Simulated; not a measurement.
# SnClF: a relaxation

The task: find the equilibrium cell of SnClF.

Computed with an electronic-structure code (DFT PBEsol, scalar-relativistic, plane waves, PAW, unless a step's input says otherwise).

### 1 The starting structure

The structure is tetragonal, space group P4/nmm (No. 129). The conventional cell has a = 4.055 Å, b = 4.055 Å, c = 7.364 Å, α = 90.00°, β = 90.00°, γ = 90.00°. Sn (site symmetry 4mm) has 4 F at 2.52 Å and 5 Cl at 3.06 to 3.29 Å as nearest neighbours. Around Cl (site symmetry 4mm) lie 5 Sn at 3.06 to 3.29 Å. F (site symmetry -4m2) is surrounded by 4 Sn at 2.52 Å.

Structure file:

```
Sn Cl F
1.0
     4.05498    0.00000    0.00000
     0.00000    4.05498    0.00000
     0.00000    0.00000    7.36387
Sn Cl F
2 2 2
Direct
  0.00000 0.50000 0.79639
  0.50000 0.00000 0.20361
  0.50000 0.00000 0.65063
  0.00000 0.50000 0.34937
  0.50000 0.50000 0.00000
  0.00000 0.00000 0.00000
```

Source of the structure: the Materials Project (structure only).

### 2 A first look at the start

Contents of input.yaml:

```yaml
crystal:
  lattice:
    - [4.054978, 0.0, 0.0]
    - [0.0, 4.054978, 0.0]
    - [0.0, 0.0, 7.36387]
  atoms:
    - { symbol: Sn, position: [0.0, 0.5, 0.79639] }
    - { symbol: Sn, position: [0.5, 0.0, 0.20361] }
    - { symbol: Cl, position: [0.5, 0.0, 0.650633] }
    - { symbol: Cl, position: [0.0, 0.5, 0.349367] }
    - { symbol: F, position: [0.5, 0.5, 0.0] }
    - { symbol: F, position: [0.0, 0.0, 0.0] }
basis:
  ecutwfc: 420
kpoints:
  mp_grid: { grid: [4, 4, 4] }
hamiltonian:
  xc: pbesol
scf:
  occupations: { method: gaussian, width: 0.1 }
output:
  forces: true
  stress: true
  eigenvalues: true
```

On the command line:

```bash
$ dft run input.yaml --threads 1 --pin off --max-ram 2560MiB --backend cpu --events-out ev --progress --plain --runs-dir out
```

Output (excerpt; [...] marks lines left out):

```text
Warning: RAYON_NUM_THREADS=1 ignored (pool sized by the plan → 1); use --threads N
[...]
Pseudopotentials: kind: paw
Pseudopotential: Sn, paw, valence charge 14, recommended cutoff 420 eV (normal), Sn.paw
Pseudopotential: Cl, paw, valence charge 7, recommended cutoff 420 eV (normal), Cl.paw
Pseudopotential: F, paw, valence charge 7, recommended cutoff 420 eV (normal), F.paw
Functional definition: PBEsol
[...]
Crystal: 6 atoms, lattice volume = 121.083 Å³
Basis set: ecut = 420 eV, 2393 PW (Γ), exchange–correlation on 60×60×100 points (8 copies of the dense FFT grid, shifted against one another)
Bands: 34, of which v1, the nominal top of the filled ones, is band 28 counted from 1 (27 counted from 0)
[...]
SCF converged after 7 iterations
Free energy (F): -15626.119024 eV
[...]
E sigma→0 (E₀):  -15626.119024 eV
Fermi energy:    6.690281 eV
[...]
--- Forces (eV/Å), atoms counted from 1 ---
  atom   1  Sn     0.00000000     0.00000000     0.19660155
  atom   2  Sn     0.00000000     0.00000000    -0.19660155
  atom   3  Cl     0.00000000     0.00000000     0.08842015
  atom   4  Cl     0.00000000     0.00000000    -0.08842015
  atom   5  F      0.00000000     0.00000000     0.00000000
  atom   6  F      0.00000000     0.00000000     0.00000000
[...]
--- Stress (GPa, compression-positive) ---
       -3.546424       0.000000       0.000000
        0.000000      -3.546424       0.000000
        0.000000       0.000000      -3.039710
  P = ⅓ Tr σ = -3.3775 GPa (-33.775 kbar)
--- Band table (eV; the first three rows and the last of 18) ---
[...]
```

Wall time 10 s (1 thread of Intel Xeon at 2.50GHz (Skylake/Cascade Lake), shared host); peak memory 0.41 GiB.

The probe gives pressure -3.4 GPa, largest force 0.20 eV/Å, gap on this mesh 2.51 eV. By this gap the next run takes a mesh of 6×6×4 and a smearing of 0.02 eV.

(Continued in part 2 of 3.)
